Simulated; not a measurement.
# CH5NOSeSi: one molecule under many settings, part 2 of 2

Gaussian basis; the settings change from run to run.

## Step 7: B97M-V/def2-SVP

Options: atoms shaken by 0.08 Å.

The input, in.yaml:

```yaml
crystal:
  periodic: [false, false, false]
  atoms:
    - {symbol: N, position_ang: [0.119723, 1.186207, 1.403589]}
    - {symbol: Si, position_ang: [-0.738934, 0.288076, 0.031470]}
    - {symbol: C, position_ang: [0.444400, -0.689628, -0.814832]}
    - {symbol: O, position_ang: [0.030520, -1.876854, -1.200410]}
    - {symbol: Se, position_ang: [2.327011, -0.486745, -0.849839]}
    - {symbol: H, position_ang: [0.957926, 1.585764, 1.188499]}
    - {symbol: H, position_ang: [-0.397824, 1.675087, 2.064973]}
    - {symbol: H, position_ang: [-1.677692, -0.520071, 0.820185]}
    - {symbol: H, position_ang: [-1.323448, 1.120178, -0.909829]}
    - {symbol: H, position_ang: [0.718526, -2.263946, -1.971877]}
basis:
  gaussian: {orbitals: def2-SVP}
hamiltonian: {xc: {name: B97M-V}}
output: {forces: true}
```

Started as:

```console
> dft run in.yaml --threads 4 --pin off --events-out ev --progress --plain --max-ram 10444MiB
```

The log of the run (excerpt; [...] marks lines left out):

```text
Functional definition: B97M-V
  name "B97M-V"
  cite "Mardirossian & Head-Gordon, J. Chem. Phys. 142, 074111 (2015) doi:10.1063/1.4907719"
  cite "Becke, J. Chem. Phys. 107, 8554 (1997) doi:10.1063/1.475007"
  cite "Vydrov & Van Voorhis, J. Chem. Phys. 133, 244103 (2010) doi:10.1063/1.3521275"
  # Of w^i u^j: cxij and so on, Table III.
[...]
  gx(w, u) = cx00 + cx01*u + cx02*u^2 + (cx10 + cx11*u)*w
  gss(w, u) = css00 + css02*u^2 + css10*w + (css32*w^3 + css42*w^4)*u^2
  gos(w, u) = cos00 + cos01*u + cos03*u^3 + cos10*w + cos32*w^3*u^2
[...]
      + integral(e_c_pw_mod_opposite_spin*gos(b97_w_opposite, b97_u_opposite)) + vv10(b, c)
1305 factors; their error is unknown
[...]
mean field -77852.45568331 eV, -2861.0249760718 hartree, gradient 3.0e-5 eV, S^2 0.000000; 0 other end points of the search recorded, 0 dependent functions left out
[...]
Atom 0 at     0.119723     1.186207     1.403589 Å, force    -2.578402    -3.832712    -2.677702 eV/Å
Atom 1 at    -0.738934     0.288076     0.031470 Å, force     0.453369     2.510105     5.621125 eV/Å
Atom 2 at     0.444400    -0.689628    -0.814832 Å, force     5.654425    -2.656349    -0.871410 eV/Å
Atom 3 at     0.030520    -1.876854    -1.200410 Å, force     0.859318    -1.343962    -3.747426 eV/Å
Atom 4 at     2.327011    -0.486745    -0.849839 Å, force    -2.335087     0.622057    -0.155593 eV/Å
Atom 5 at     0.957926     1.585764     1.188499 Å, force     2.826707     1.553250    -0.656972 eV/Å
Atom 6 at    -0.397824     1.675087     2.064973 Å, force    -1.091480     1.069081     1.251589 eV/Å
Atom 7 at    -1.677692    -0.520071     0.820185 Å, force    -0.521900    -0.363981    -0.277062 eV/Å
Atom 8 at    -1.323448     1.120178    -0.909829 Å, force    -1.229086     1.215390    -1.698317 eV/Å
Atom 9 at     0.718526    -2.263946    -1.971877 Å, force    -2.037863     1.227122     3.211770 eV/Å
Dipole moment:    -0.253460     0.007510    -0.204208 e Å
```

Wall time 6 s (4 threads of Arm Neoverse V1, shared host).

Largest force 6.308 eV/Å, dipole 1.56 D.

## Step 8: PBE0-DH/def2-mTZVPP

This run has atoms shaken by 0.08 Å, the search for lower states set to full.

The input, in.yaml:

```yaml
crystal:
  periodic: [false, false, false]
  atoms:
    - {symbol: N, position_ang: [0.048891, 1.258010, 1.454141]}
    - {symbol: Si, position_ang: [-0.970163, 0.301252, 0.246555]}
    - {symbol: C, position_ang: [0.496925, -0.672862, -0.627708]}
    - {symbol: O, position_ang: [0.008516, -1.727419, -1.333773]}
    - {symbol: Se, position_ang: [2.246365, -0.296558, -0.733970]}
    - {symbol: H, position_ang: [0.975082, 1.572433, 1.172690]}
    - {symbol: H, position_ang: [-0.445490, 1.671083, 2.055178]}
    - {symbol: H, position_ang: [-1.756518, -0.435797, 0.861874]}
    - {symbol: H, position_ang: [-1.344995, 1.004179, -0.816584]}
    - {symbol: H, position_ang: [0.794321, -2.234179, -1.824358]}
basis:
  gaussian: {orbitals: def2-mTZVPP}
hamiltonian: {xc: {name: PBE0-DH}}
scf: {lower_state_search: full}
output: {forces: true}
```

Same command.

The log of the run (excerpt; [...] marks lines left out):

```text
Functional definition: PBE0-DH
  name "PBE0-DH"
  cite "Brémond & Adamo, J. Chem. Phys. 135, 024106 (2011) doi:10.1063/1.3604569"
  cite "Perdew, Burke & Ernzerhof, Phys. Rev. Lett. 77, 3865 (1996) doi:10.1103/PhysRevLett.77.3865"
[...]
1420 factors; integrals over basis functions are off by at most 9.9e-4 eV
[...]
mean field -77859.10033550 eV, -2861.2691625359 hartree, gradient 5.6e-6 eV, S^2 0.000000; 0 other end points of the search recorded, 0 dependent functions left out
17 core orbitals not correlated: weight in the atoms' cores, before any rotation towards them, 1.000 or more for the frozen orbitals, at most 0.000 for the correlated occupied ones
reference -77859.10035430 eV, -2861.2691632269 hartree; 20, 20 occupied and 118, 118 virtual orbitals, 1420 factors
second order -29.64029982 eV of doubles, -0.00000000 eV of singles
[...]
Total energy: -77862.80539178 eV, -2861.4053208428 hartree
Atom 0 at     0.048891     1.258010     1.454141 Å, force     2.778671    -5.978607    -7.842681 eV/Å
Atom 1 at    -0.970163     0.301252     0.246555 Å, force     9.858238     3.684559     0.418935 eV/Å
Atom 2 at     0.496925    -0.672862    -0.627708 Å, force    -0.245427    -1.305899    -0.891494 eV/Å
Atom 3 at     0.008516    -1.727419    -1.333773 Å, force     2.319512    -0.722067    -0.694293 eV/Å
Atom 4 at     2.246365    -0.296558    -0.733970 Å, force    -0.764960     0.102896     0.291328 eV/Å
Atom 5 at     0.975082     1.572433     1.172690 Å, force    -0.826339     0.071638     0.361050 eV/Å
Atom 6 at    -0.445490     1.671083     2.055178 Å, force    -4.054969     4.700039     6.205980 eV/Å
Atom 7 at    -1.756518    -0.435797     0.861874 Å, force    -5.018588    -4.397908     3.528706 eV/Å
Atom 8 at    -1.344995     1.004179    -0.816584 Å, force    -1.820694     2.037431    -2.945370 eV/Å
Atom 9 at     0.794321    -2.234179    -1.824358 Å, force    -2.225444     1.807918     1.567841 eV/Å
Dipole moment:    -0.491665    -0.018376     0.000903 e Å
```

It took 9 s on 4 threads of Arm Neoverse V1, shared host; peak memory 0.57 GiB.

Largest force 10.533 eV/Å, dipole 2.36 D.

## Step 9: r2SCANh/6-31G*

Set apart from the defaults: a grid of angular degree 11, D3(BJ) with three-body dispersion.

The input, in.yaml:

```yaml
crystal:
  periodic: [false, false, false]
  atoms:
    - {symbol: N, position_ang: [0.045069, 1.162060, 1.386606]}
    - {symbol: Si, position_ang: [-0.780027, 0.300228, 0.174317]}
    - {symbol: C, position_ang: [0.505328, -0.774800, -0.723356]}
    - {symbol: O, position_ang: [-0.007558, -1.797904, -1.388627]}
    - {symbol: Se, position_ang: [2.236411, -0.377007, -0.743416]}
    - {symbol: H, position_ang: [0.970998, 1.514908, 1.200908]}
    - {symbol: H, position_ang: [-0.442144, 1.689547, 2.090733]}
    - {symbol: H, position_ang: [-1.828948, -0.553297, 0.787020]}
    - {symbol: H, position_ang: [-1.412110, 1.087983, -0.923906]}
    - {symbol: H, position_ang: [0.712991, -2.251718, -1.860279]}
basis:
  gaussian: {orbitals: "6-31G*", final_grid: {core_spheres: 5, valence_spheres: 4, degree: 11}}
hamiltonian: {xc: {name: r2SCANh}, dispersion: d3bjatm}
output: {forces: true}
```

The command is unchanged.

The log of the run (excerpt; [...] marks lines left out):

```text
Functional definition: r2SCANh
  name "r2SCANh"
  cite "Bursch, Neugebauer, Ehlert & Grimme, J. Chem. Phys. 156, 134105 (2022) doi:10.1063/5.0086040"
  cite "Furness, Kaplan, Ning, Perdew & Sun, J. Phys. Chem. Lett. 11, 8208 (2020) doi:10.1021/acs.jpclett.0c02405"
  cite "Furness, Kaplan, Ning, Perdew & Sun, J. Phys. Chem. Lett. 11, 9248 (2020) doi:10.1021/acs.jpclett.0c03077"
  parent r2scan
[...]
1061 factors; integrals over basis functions are off by at most 7.2e-4 eV
[...]
mean field -77870.22808309 eV, -2861.6780997173 hartree, gradient 7.8e-5 eV, S^2 0.000000; 0 other end points of the search recorded, 0 dependent functions left out
[...]
reference -77870.22809437 eV, -2861.6781001317 hartree; 37, 37 occupied and 72, 72 virtual orbitals, 1061 factors
Total energy: -77870.30540414 eV, -2861.6809412134 hartree
Atom 0 at     0.045069     1.162060     1.386606 Å, force     0.056083     0.012477     0.058803 eV/Å
Atom 1 at    -0.780027     0.300228     0.174317 Å, force    -0.150690    -0.055173    -0.133659 eV/Å
Atom 2 at     0.505328    -0.774800    -0.723356 Å, force    -0.164196     0.180184     0.072286 eV/Å
Atom 3 at    -0.007558    -1.797904    -1.388627 Å, force    -0.411647    -0.224520    -0.029935 eV/Å
Atom 4 at     2.236411    -0.377007    -0.743416 Å, force     0.390084     0.086925    -0.038673 eV/Å
Atom 5 at     0.970998     1.514908     1.200908 Å, force     0.098508     0.002718     0.034674 eV/Å
Atom 6 at    -0.442144     1.689547     2.090733 Å, force    -0.020981     0.057695     0.122785 eV/Å
Atom 7 at    -1.828948    -0.553297     0.787020 Å, force    -0.000344    -0.017326    -0.023146 eV/Å
Atom 8 at    -1.412110     1.087983    -0.923906 Å, force    -0.021561    -0.007399    -0.044244 eV/Å
Atom 9 at     0.712991    -2.251718    -1.860279 Å, force     0.224744    -0.035582    -0.018890 eV/Å
Dipole moment:    -0.228118     0.070878     0.061698 e Å
```

Wall time 1.9 s (4 threads of Arm Neoverse V1, shared host).

Largest force 0.470 eV/Å, dipole 1.19 D.

## Step 10: SPW92/def2-mTZVPP

Changes to in.yaml since step 9:

```diff
@@ -14,4 +14,4 @@
 basis:
-  gaussian: {orbitals: "6-31G*", final_grid: {core_spheres: 5, valence_spheres: 4, degree: 11}}
-hamiltonian: {xc: {name: r2SCANh}, dispersion: d3bjatm}
+  gaussian: {orbitals: def2-mTZVPP}
+hamiltonian: {xc: {name: SPW92}}
 output: {forces: true}
```

The command is unchanged.

The log of the run (excerpt; [...] marks lines left out):

```text
Functional definition: SPW92
  name "SPW92"
  cite "Dirac, Proc. Camb. Phil. Soc. 26, 376 (1930) doi:10.1017/S0305004100016108"
  cite "Slater, Phys. Rev. 81, 385 (1951) doi:10.1103/PhysRev.81.385"
  cite "Perdew & Wang, Phys. Rev. B 45, 13244 (1992) doi:10.1103/PhysRevB.45.13244"
[...]
1393 factors; their error is unknown
[...]
mean field -77723.49816001 eV, -2856.2858745012 hartree, gradient 4.6e-5 eV, S^2 0.000000; 0 other end points of the search recorded, 0 dependent functions left out
[...]
reference -77723.49819550 eV, -2856.2858758054 hartree; 37, 37 occupied and 118, 118 virtual orbitals, 1393 factors
Total energy: -77723.49819550 eV, -2856.2858758054 hartree
Atom 0 at     0.045069     1.162060     1.386606 Å, force    -0.193739    -0.454742    -0.201324 eV/Å
Atom 1 at    -0.780027     0.300228     0.174317 Å, force     0.256047    -0.134383    -0.096730 eV/Å
Atom 2 at     0.505328    -0.774800    -0.723356 Å, force    -0.131281     0.166193     0.134503 eV/Å
Atom 3 at    -0.007558    -1.797904    -1.388627 Å, force    -0.606871     0.332255     0.360751 eV/Å
Atom 4 at     2.236411    -0.377007    -0.743416 Å, force    -0.015087     0.016729     0.029096 eV/Å
Atom 5 at     0.970998     1.514908     1.200908 Å, force     0.552284     0.173899    -0.150766 eV/Å
Atom 6 at    -0.442144     1.689547     2.090733 Å, force    -0.265828     0.268529     0.375545 eV/Å
Atom 7 at    -1.828948    -0.553297     0.787020 Å, force    -0.123441    -0.101837     0.081618 eV/Å
Atom 8 at    -1.412110     1.087983    -0.923906 Å, force    -0.074866     0.085719    -0.154280 eV/Å
Atom 9 at     0.712991    -2.251718    -1.860279 Å, force     0.602782    -0.352361    -0.378412 eV/Å
Dipole moment:    -0.178365     0.054336     0.047282 e Å
```

It took 1.1 s on 4 threads of Arm Neoverse V1, shared host.

Largest force 0.794 eV/Å, dipole 0.92 D.

## Step 11: The runs in one table

```
              level  charge  multiplicity  geometry  functions  energy (eV)    time
       SVWN5/6-31G*       0             1   relaxed        109   -77713.576  0.65 s
    rPW86-PBE/6-31G       0             1   relaxed         79   -77909.914   7.5 s
  revPBE0/def2-TZVP       0             1   relaxed        208   -77876.762   2.7 s
  HSE06/aug-cc-pVDZ       0             1    scaled        177   -77865.894     6 s
  PBEsol/cc-pVTZ-DK       0             1    shaken        237   -78578.843    13 s
    B97M-V/def2-SVP       0             1    shaken        117   -77852.456     6 s
PBE0-DH/def2-mTZVPP       0             1    shaken        155   -77862.805     9 s
     r2SCANh/6-31G*       0             1   relaxed        109   -77870.305   1.9 s
  SPW92/def2-mTZVPP       0             1   relaxed        155   -77723.498   1.1 s
```

## Step 12: What came out

What follows sums up all 2 parts.

| quantity | value |
| --- | --- |
| runs | 9 |
| quickest | SVWN5/6-31G*, 0.65 s |
| slowest | PBEsol/cc-pVTZ-DK, 13 s |
| spread of total energies, same state and geometry | 196.3 eV |
| dipole, same state and geometry | 0.92 to 1.19 D |

**Reading.** PBEsol/cc-pVTZ-DK took 20 times as long as SVWN5/6-31G*. The jobs differ in tasks and options as well as level. At the PBE0-D4/def2-TZVP geometry and in the same state, the sound runs without point charges leave forces up to 1.93 eV/Å (rPW86-PBE/6-31G), against 10.5 eV/Å where the atoms were moved. At that geometry and state the dipole changes by 28 % between the lowest and highest value.
